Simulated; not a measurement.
# InGaP2: Nb on a In site

Aim: put Nb on a In site into a supercell of InGaP2 (R3m host), relax it, and see where its spin, its levels and any extra charge sit.

Program: an electronic-structure code. Level of theory: DFT PBE, scalar-relativistic, plane waves, PAW. These are calculated values, not measurements.

**1. The system as given**

The structure is trigonal, space group R3m (No. 160). The conventional cell has a = 4.055 Å, b = 4.055 Å, c = 19.903 Å, α = 90.00°, β = 90.00°, γ = 120.00°. In (site symmetry 3m) is surrounded by 4 P at 2.52 to 2.58 Å. Ga (site symmetry 3m) is surrounded by 4 P at 2.38 to 2.45 Å. P (site symmetry 3m) has 1 Ga at 2.38 Å and 3 In at 2.52 Å in its first shell of neighbours. P (site symmetry 3m) has 3 Ga at 2.45 Å and 1 In at 2.58 Å in its first shell of neighbours.

Coordinates:

```xyz
64
Lattice="8.1095 0.0000 0.0000 2.0274 1.1705 -13.2687 0.0000 14.0460 0.0000" Properties=species:S:1:pos:R:3 pbc="T T T"
In    2.0274    1.1705   -3.3122
In    6.0821    1.1705   -3.3122
In    4.0547    4.6820   -3.3122
In    6.0821    3.5115   -9.9466
In    8.1095    4.6820   -3.3123
In    2.0274    3.5115   -9.9466
In    6.0821    8.1935   -3.3122
In    8.1095    7.0230   -9.9466
In    2.0274    8.1935   -3.3122
In    4.0547    7.0230   -9.9466
In    8.1095   11.7050   -3.3122
In    2.0274   10.5345   -9.9466
In    4.0547   11.7050   -3.3123
In    6.0821   10.5345   -9.9466
In    4.0547   14.0460   -9.9466
In    8.1095   14.0460   -9.9466
Ga    2.0274    1.1705  -13.2643
Ga    6.0821    1.1705  -13.2643
Ga    4.0547    4.6820  -13.2643
Ga    4.0547    2.3410   -6.6300
Ga    8.1095    4.6820  -13.2643
Ga    8.1095    2.3410   -6.6300
Ga    6.0821    8.1935  -13.2643
Ga    6.0821    5.8525   -6.6300
Ga    2.0274    8.1935  -13.2643
Ga    2.0274    5.8525   -6.6300
Ga    8.1095   11.7050  -13.2643
Ga    8.1095    9.3640   -6.6300
Ga    4.0547   11.7050  -13.2643
Ga    4.0547    9.3640   -6.6300
Ga    2.0274   12.8755   -6.6300
Ga    6.0821   12.8755   -6.6300
P     2.0274    1.1705  -10.8888
P     6.0821    1.1705  -10.8888
P     4.0547    4.6820  -10.8888
P     4.0547    2.3410   -4.2544
P     8.1095    4.6820  -10.8888
P     8.1095    2.3410   -4.2544
P     6.0821    8.1935  -10.8888
P     6.0821    5.8525   -4.2544
P     2.0274    8.1935  -10.8888
P     2.0274    5.8525   -4.2544
P     8.1095   11.7050  -10.8888
P     8.1095    9.3640   -4.2544
P     4.0547   11.7050  -10.8888
P     4.0547    9.3640   -4.2544
P     2.0274   12.8755   -4.2544
P     6.0821   12.8755   -4.2544
P     2.0274    1.1705   -0.7306
P     6.0821    1.1705   -0.7306
P     4.0547    4.6820   -0.7306
P     6.0821    3.5115   -7.3649
P     8.1095    4.6820   -0.7306
P     2.0274    3.5115   -7.3649
P     6.0821    8.1935   -0.7306
P     8.1095    7.0230   -7.3649
P     2.0274    8.1935   -0.7306
P     4.0547    7.0230   -7.3649
P     8.1095   11.7050   -0.7306
P     2.0274   10.5345   -7.3649
P     4.0547   11.7050   -0.7306
P     6.0821   10.5345   -7.3649
P     4.0547   14.0460   -7.3649
P     8.1095   14.0460   -7.3649
```

The runs take a perfect supercell of 64 atoms; the defect goes to fractional position (0.188, 0.250, 0.062).

**2. The perfect supercell**

File input.yaml:

```yaml
crystal:
  lattice:
    - [8.109488, 1.0e-06, -1.0e-06]
    - [2.027372, 1.170504, -13.268686]
    - [0.0, 14.046044, -1.0e-06]
  atoms:
    - { symbol: In, position: [0.187593, 0.249628, 0.062531] }
    - { symbol: In, position: [0.687593, 0.249628, 0.062531] }
    - { symbol: In, position: [0.437593, 0.249628, 0.312531] }
    - { symbol: In, position: [0.562593, 0.749628, 0.187531] }
    - { symbol: In, position: [0.937593, 0.249629, 0.312531] }
    - { symbol: In, position: [0.062593, 0.749628, 0.187531] }
    - { symbol: In, position: [0.687593, 0.249628, 0.562531] }
    - { symbol: In, position: [0.812593, 0.749628, 0.437531] }
    - { symbol: In, position: [0.187593, 0.249629, 0.562531] }
    - { symbol: In, position: [0.312593, 0.749628, 0.437531] }
    - { symbol: In, position: [0.937593, 0.249628, 0.812531] }
    - { symbol: In, position: [0.062593, 0.749628, 0.687531] }
    - { symbol: In, position: [0.437593, 0.249629, 0.812531] }
    - { symbol: In, position: [0.562593, 0.749628, 0.687531] }
    - { symbol: In, position: [0.312593, 0.749628, 0.937531] }
    - { symbol: In, position: [0.812593, 0.749628, 0.937531] }
    - { symbol: Ga, position: [8.2e-05, 0.999672, 2.7e-05] }
    - { symbol: Ga, position: [0.500082, 0.999673, 2.7e-05] }
    - { symbol: Ga, position: [0.250082, 0.999672, 0.250027] }
    - { symbol: Ga, position: [0.375082, 0.499672, 0.125027] }
    - { symbol: Ga, position: [0.750082, 0.999673, 0.250027] }
    - { symbol: Ga, position: [0.875082, 0.499672, 0.125027] }
    - { symbol: Ga, position: [0.500082, 0.999672, 0.500027] }
    - { symbol: Ga, position: [0.625082, 0.499672, 0.375027] }
    - { symbol: Ga, position: [8.2e-05, 0.999673, 0.500027] }
    - { symbol: Ga, position: [0.125082, 0.499672, 0.375027] }
    - { symbol: Ga, position: [0.750082, 0.999672, 0.750027] }
    - { symbol: Ga, position: [0.875082, 0.499672, 0.625027] }
    - { symbol: Ga, position: [0.250082, 0.999673, 0.750027] }
    - { symbol: Ga, position: [0.375082, 0.499673, 0.625027] }
    - { symbol: Ga, position: [0.125082, 0.499672, 0.875027] }
    - { symbol: Ga, position: [0.625082, 0.499672, 0.875027] }
    - { symbol: P, position: [0.044841, 0.820636, 0.014947] }
    - { symbol: P, position: [0.544841, 0.820637, 0.014947] }
    - { symbol: P, position: [0.294841, 0.820636, 0.264947] }
    - { symbol: P, position: [0.419841, 0.320636, 0.139947] }
    - { symbol: P, position: [0.794841, 0.820637, 0.264947] }
    - { symbol: P, position: [0.919841, 0.320636, 0.139947] }
    - { symbol: P, position: [0.544841, 0.820636, 0.514947] }
    - { symbol: P, position: [0.669841, 0.320636, 0.389947] }
    - { symbol: P, position: [0.044841, 0.820637, 0.514947] }
    - { symbol: P, position: [0.169841, 0.320636, 0.389947] }
    - { symbol: P, position: [0.794841, 0.820636, 0.764947] }
    - { symbol: P, position: [0.919841, 0.320636, 0.639947] }
    - { symbol: P, position: [0.294841, 0.820637, 0.764947] }
    - { symbol: P, position: [0.419841, 0.320636, 0.639947] }
    - { symbol: P, position: [0.169841, 0.320636, 0.889947] }
    - { symbol: P, position: [0.669841, 0.320636, 0.889947] }
    - { symbol: P, position: [0.236235, 0.055061, 0.078745] }
    - { symbol: P, position: [0.736235, 0.055061, 0.078745] }
    - { symbol: P, position: [0.486235, 0.055061, 0.328745] }
    - { symbol: P, position: [0.611235, 0.555061, 0.203745] }
    - { symbol: P, position: [0.986235, 0.055061, 0.328745] }
    - { symbol: P, position: [0.111235, 0.555061, 0.203745] }
    - { symbol: P, position: [0.736235, 0.055061, 0.578745] }
    - { symbol: P, position: [0.861235, 0.555061, 0.453745] }
    - { symbol: P, position: [0.236235, 0.055061, 0.578745] }
    - { symbol: P, position: [0.361235, 0.555061, 0.453745] }
    - { symbol: P, position: [0.986235, 0.055061, 0.828745] }
    - { symbol: P, position: [0.111235, 0.555061, 0.703745] }
    - { symbol: P, position: [0.486235, 0.055061, 0.828745] }
    - { symbol: P, position: [0.611235, 0.555061, 0.703745] }
    - { symbol: P, position: [0.361235, 0.555061, 0.953745] }
    - { symbol: P, position: [0.861235, 0.555061, 0.953745] }
basis:
  ecutwfc: 420
  fft_grid_basis: typed
kpoints:
  mp_grid: { grid: [2, 1, 1] }
hamiltonian:
  xc: pbe
  pseudopotentials: { kind: paw }
scf:
  occupations: { method: gaussian, width: 0.05 }
output:
  forces: true
  stress: false
  eigenvalues: true
  bader: false
  write_density: true
  volumetric_format: npy
```

Launch:

```sh
> dft run input.yaml --threads 8 --pin off --max-ram 16384MiB --backend cpu --events-out ev --progress --plain --runs-dir out
```

Log (excerpt; [...] marks lines left out):

```text
Warning: the atoms were moved onto the symmetric positions of the space group found under crystal.symmetry.tolerance 1.0e-5 (fractional; no operation is sought that the atoms, as they stand in a round, miss by more than twice it, and no atom is moved by as much as it), and the run uses [...]
Warning: RAYON_NUM_THREADS=8 ignored (pool sized by the plan → 8); use --threads N
[...]
Pseudopotentials: kind: paw
Pseudopotential: In, paw, valence charge 13, recommended cutoff 420 eV (normal), In.paw
Pseudopotential: Ga, paw, valence charge 13, recommended cutoff 420 eV (normal), Ga.paw
Pseudopotential: P, paw, valence charge 5, recommended cutoff 420 eV (normal), P.paw
Functional definition: PBE
[...]
Crystal: 64 atoms, lattice volume = 1511.386 Å³
[...]
k-points: 2
[...]
SCF iter   1: F=—  HF=-174293.620213 eV  |F-HF|=—  |Δ(HF+E_count)|=         —  Δρ=1.49e-3  dr2=7.47e-2  ethr=1.77e-3  ⟨swp⟩=8.0  Hψ=3161  notcnv=0  defer=9
[...]
SCF iter   8: F=-174293.575055 eV  HF=-174293.575055 eV  |F-HF|=5.53e-10  |Δ(HF+E_count)|=   1.93e-7  Δρ=9.14e-7  dr2=1.80e-8  ethr=1.74e-11  ⟨swp⟩=12.0  Hψ=2810  notcnv=0
[...]
SCF converged after 8 iterations
Free energy (F): -174293.575055 eV
[...]
E sigma→0 (E₀):  -174293.575055 eV
Fermi energy:    6.925902 eV
[...]
--- Forces (eV/Å), atoms counted from 1 ---
  atom   1  In     0.00378616    -0.02337008     0.07051886
  atom   2  In     0.00378616    -0.02337008     0.07051886
  atom   3  In     0.00378616    -0.02337008     0.07051886
  atom   4  In     0.00378616    -0.02337008     0.07051886
  atom   5  In     0.00378616    -0.02337008     0.07051886
  atom   6  In     0.00378616    -0.02337008     0.07051886
  atom   7  In     0.00378616    -0.02337008     0.07051886
  atom   8  In     0.00378616    -0.02337008     0.07051886
[...]
--- Band table (eV) ---
[...]
```

It took 22 s on 8 threads of Arm Neoverse V1, shared host; peak memory 5.3 GiB.

**3. Relaxing the defect cell**


input.yaml: that of step 2 with these lines changed.

```diff
@@ -6,3 +6,3 @@
   atoms:
-    - { symbol: In, position: [0.187593, 0.249628, 0.062531] }
+    - { symbol: Nb, position: [0.1840212348, 0.2461222866, 0.0618466163], spin: 0.5 }
     - { symbol: In, position: [0.687593, 0.249628, 0.062531] }
@@ -41,5 +41,5 @@
     - { symbol: P, position: [0.294841, 0.820636, 0.264947] }
-    - { symbol: P, position: [0.419841, 0.320636, 0.139947] }
+    - { symbol: P, position: [0.4134623347, 0.3217883302, 0.1414952791], spin: 0.5 }
     - { symbol: P, position: [0.794841, 0.820637, 0.264947] }
-    - { symbol: P, position: [0.919841, 0.320636, 0.139947] }
+    - { symbol: P, position: [0.9127113568, 0.3236841819, 0.1419699991], spin: 0.5 }
     - { symbol: P, position: [0.544841, 0.820636, 0.514947] }
@@ -52,5 +52,5 @@
     - { symbol: P, position: [0.419841, 0.320636, 0.639947] }
-    - { symbol: P, position: [0.169841, 0.320636, 0.889947] }
+    - { symbol: P, position: [0.1659910197, 0.3196429702, 0.8880486375], spin: 0.5 }
     - { symbol: P, position: [0.669841, 0.320636, 0.889947] }
-    - { symbol: P, position: [0.236235, 0.055061, 0.078745] }
+    - { symbol: P, position: [0.2381140265, 0.0573680472, 0.0792080492], spin: 0.5 }
     - { symbol: P, position: [0.736235, 0.055061, 0.078745] }
@@ -70,2 +70,4 @@
     - { symbol: P, position: [0.861235, 0.555061, 0.953745] }
+magnetization:
+  spin_polarized: true
 basis:
@@ -83,5 +85,10 @@
   stress: false
-  eigenvalues: true
+  eigenvalues: false
   bader: false
-  write_density: true
+  write_density: false
   volumetric_format: npy
+  populations: true
+relax:
+  adjacent_minimum: "off"
+  max_steps: 30
+  f_tol: 0.05
```

Launch:

```sh
> dft run input.yaml --threads 8 --pin off --max-ram 16384MiB --backend cpu --events-out ev --progress --plain --runs-dir out
```

Log:

```text
settings of this run that can trade accuracy for cost: output.eigenvalues: false. Do not mix this run's numbers with those of runs without the same settings; the input reference describes each key
Warning: RAYON_NUM_THREADS=8 ignored (pool sized by the plan → 8); use --threads N
Engine: dft, aarch64-unknown-linux-gnu
[... 1 set-up line as earlier in the session ...]
Pseudopotential: Nb, paw, valence charge 13, recommended cutoff 420 eV (normal), Nb.paw
[... 4 set-up lines as earlier in the session ...]
  parameter kappa = 0.804
  parameter beta = 0.06672455060314922
  exchange = pbe_x(kappa = kappa, mu = beta*pi^2/3)
  correlation = pbe_c(beta = beta)
Crystal: 64 atoms, lattice volume = 1511.386 Å³
Basis set: ecut = 420 eV, 29543 PW (Γ), exchange–correlation on 120×192×192 points (8 copies of the dense FFT grid, shifted against one another)
Bands: 354, of which v1, the nominal top of the filled ones, is band 288 counted from 1 (287 counted from 0)
Symmetry: 1 space group operations
Space group: P1 (ITA 1), of the structure as read, at distance tolerance 1.1e-4 Å
Magnetic group: BNS 1.1 (UNI 1), of the structure as read, at distance tolerance 1.1e-4 Å
k-points: 2
Non-local potential: Nb, projectors of the file, l = 0: 3, l = 1: 2, l = 2: 2, l = 3: 1
Non-local potential: In, projectors of the file, l = 0: 2, l = 1: 2, l = 2: 2, l = 3: 2
Non-local potential: Ga, projectors of the file, l = 0: 2, l = 1: 2, l = 2: 3, l = 3: 1
Non-local potential: P, projectors of the file, l = 0: 2, l = 1: 2, l = 2: 2
PAW form: soft (Blöchl's): semilocal exchange-correlation on the pseudo side does not see the compensation charge
PAW one-centre angular grid: Nb, 590 points (default); XC on 64 Gauss nodes
PAW one-centre angular grid: In, 590 points (default); XC on 64 Gauss nodes
PAW one-centre angular grid: Ga, 590 points (default); XC on 64 Gauss nodes
PAW one-centre angular grid: P, 110 points (default); XC on 64 Gauss nodes
Initial density: superposition of atomic densities (chi_scale 0.1, normalization cell, long waves kept (reshape's long-wave potential 0.22 eV rms))
Starting moments: Σ|m| = 2.5 μB on 5 of 64 sites
Initial wavefunctions: pseudopotential atomic-orbital guess
Functional: x = pbe(κ = 0.804, μ = 0.2195149727645171), c = pbe(β = 0.06672455060314922)
SCF iter   1: F=—  HF=-173249.158463 eV  |F-HF|=—  |Δ(HF+E_count)|=         —  Δρ=2.10e-2 (↑2.06e-2 ↓2.10e-2)  dr2=4.14e1  dr2_m=1.30e-1  M=1.004 μB ∫|m|=1.216 μB  β_m=0.30  ethr=3.10e-3  ⟨swp⟩=8.0  Hψ=5810  notcnv=0  defer=1
Mixer restart at iter 1: flushing history
preconditioner: auto → Resta (q_TF=auto, 2.323 Å⁻¹)  ε∞=4.2  [insulator: Δε(μ)=0.167 eV  Ē_g=12.711 eV  σ=0.050 eV  W_gap=0.98  n_scr=304 (ndim 8)  ℏωp=22.8 eV  f_vac=0.000  D(μ)=1.15/eV (n_scr^D=0)  ε∞_Penn≈4.2]
spin=Collinear: Resta preconditioning applied to the charge; magnetization (m = ρ↑ − ρ↓) channel mixes plain (no charge-response kernel on spin).
SCF iter   2: F=—  HF=-173245.744395 eV  |F-HF|=—  |Δ(HF+E_count)|=    3.41e0  Δρ=1.50e-2 (↑1.44e-2 ↓1.50e-2)  dr2=1.70e1  dr2_m=6.93e-2  M=1.098 μB ∫|m|=1.198 μB  β_m=0.55  ethr=3.10e-3  ⟨swp⟩=2.5  Hψ=1984  notcnv=0  defer=236
SCF iter   3: F=—  HF=-173246.596227 eV  |F-HF|=—  |Δ(HF+E_count)|=   8.52e-1  Δρ=4.44e-3 (↑3.99e-3 ↓4.44e-3)  dr2=1.03e0  dr2_m=1.97e-2  M=1.341 μB ∫|m|=1.367 μB  β_m=0.63  ethr=2.96e-3  ⟨swp⟩=3.0  Hψ=1890  notcnv=0  defer=236
SCF iter   4: F=—  HF=-173246.762740 eV  |F-HF|=—  |Δ(HF+E_count)|=   1.67e-1  Δρ=2.07e-3 (↑2.07e-3 ↓1.97e-3)  dr2=1.74e-1  dr2_m=1.64e-2  M=1.552 μB ∫|m|=1.604 μB  β_m=0.62  ethr=1.79e-4  ⟨swp⟩=3.2  Hψ=2832  notcnv=0  defer=238
[... 147 lines left out ...]
    - { symbol: P, position: [0.044492540264369135, 0.8202319798600555, 0.5151748050038499] }
    - { symbol: P, position: [0.16955266540164937, 0.321458747520922, 0.3905353619764541] }
    - { symbol: P, position: [0.7942683429930425, 0.8211953696021109, 0.7647767618245006] }
    - { symbol: P, position: [0.9197614898026915, 0.32060382750404953, 0.6410586504077432] }
    - { symbol: P, position: [0.29413629153933907, 0.8212749439048769, 0.7648210829341252] }
    - { symbol: P, position: [0.4190433784830696, 0.32111166671402724, 0.6410627908898421] }
    - { symbol: P, position: [0.17043756815672856, 0.319495271795785, 0.8977791972811907] }
    - { symbol: P, position: [0.6699001364638394, 0.3222301978658413, 0.8915628899732969] }
    - { symbol: P, position: [0.23519978475724795, 0.05813268054085, 0.07814254889029591] }
    - { symbol: P, position: [0.735781046954645, 0.054963473338005296, 0.07923236025443883] }
    - { symbol: P, position: [0.4859489088064036, 0.05495602135283268, 0.3288592373836182] }
    - { symbol: P, position: [0.6111565491780856, 0.5531410411141369, 0.20323969567905587] }
    - { symbol: P, position: [0.9854064573707673, 0.05420611250313342, 0.32893910439925117] }
    - { symbol: P, position: [0.11117836281703841, 0.5554699376351904, 0.20430329341877612] }
    - { symbol: P, position: [0.7357391851177373, 0.0551420716112865, 0.5785099987803727] }
    - { symbol: P, position: [0.8606439088587438, 0.554669293607472, 0.4540473615076615] }
    - { symbol: P, position: [0.23575263307052108, 0.055026032533295494, 0.5786159175839489] }
    - { symbol: P, position: [0.361226224751938, 0.5553212945908075, 0.45377243501629727] }
    - { symbol: P, position: [0.9855577481750478, 0.05521717278081506, 0.8284293113007113] }
    - { symbol: P, position: [0.11112436910426532, 0.5544264683381678, 0.704236729881519] }
    - { symbol: P, position: [0.4859703913022198, 0.05523274579635444, 0.8285029676309009] }
    - { symbol: P, position: [0.6110068761455468, 0.5554942240235697, 0.7038199636463839] }
    - { symbol: P, position: [0.3615024582570626, 0.5559157647371523, 0.9536501928172744] }
    - { symbol: P, position: [0.8613031283029711, 0.5559723242907518, 0.9538624995061629] }
--- Löwdin populations: 64 sites ---
  site symbol       q [e]    m [muB]
     0     Nb     12.5445     1.0998
     1     In     12.7376     0.0521
     2     In     12.7203     0.0250
     3     In     12.7029     0.0032
     4     In     12.7194     0.0239
     5     In     12.7034     0.0004
     6     In     12.7030     0.0049
     7     In     12.7038     0.0005
     8     In     12.7049     0.0003
     9     In     12.7036     0.0011
    10     In     12.7241     0.0280
    11     In     12.7028     0.0007
    12     In     12.7221     0.0243
    13     In     12.7029     0.0003
    14     In     12.7035     0.0023
    15     In     12.7049     0.0020
    16     Ga     12.9437     0.0240
    17     Ga     12.9415     0.0241
    18     Ga     12.9339     0.0160
    19     Ga     12.9417     0.0269
    20     Ga     12.9241     0.0040
    21     Ga     12.9402     0.0261
    22     Ga     12.9232     0.0028
    23     Ga     12.9271     0.0061
    24     Ga     12.9237     0.0031
    25     Ga     12.9244     0.0030
    26     Ga     12.9224     0.0034
    27     Ga     12.9260     0.0052
    28     Ga     12.9231     0.0033
    29     Ga     12.9256     0.0050
    30     Ga     12.9332     0.0162
    31     Ga     12.9240     0.0023
    32      P      5.1941     0.0011
    33      P      5.1947     0.0037
    34      P      5.1932     0.0027
    35      P      5.1522    -0.0379
    36      P      5.1999     0.0010
    37      P      5.1514    -0.0385
    38      P      5.2006     0.0004
    39      P      5.1882     0.0156
    40      P      5.1989    -0.0002
    41      P      5.1979     0.0079
    42      P      5.2007     0.0009
    43      P      5.1934     0.0049
    44      P      5.2002     0.0002
    45      P      5.1923     0.0034
    46      P      5.1704    -0.0289
    47      P      5.1983     0.0298
    48      P      5.1022    -0.0257
    49      P      5.0868     0.0137
    50      P      5.0860     0.0045
    51      P      5.0770     0.0103
    52      P      5.0845     0.0041
    53      P      5.0812     0.0069
    54      P      5.0864     0.0032
    55      P      5.0851     0.0018
    56      P      5.0858     0.0017
    57      P      5.0843     0.0015
    58      P      5.0870     0.0053
    59      P      5.0799     0.0028
    60      P      5.0872     0.0050
    61      P      5.0852     0.0021
    62      P      5.0813     0.0063
    63      P      5.0815     0.0109
  spilling = 0.002657 (of n_electrons = 576.000000)
settings of this run that can trade accuracy for cost: output.eigenvalues: false. Do not mix this run's numbers with those of runs without the same settings; the input reference describes each key
```

Wall time 3.2 min (8 threads of Arm Neoverse V1, shared host); peak memory 8.6 GiB.

```
step  energy from step 1 (eV)  largest force component (eV/Å)
   1                    0.000                           1.393
   2                   -0.356                           0.673
   3                   -0.410                           0.077
   4                   -0.413                           0.018
```

[end of part 1 of 4]
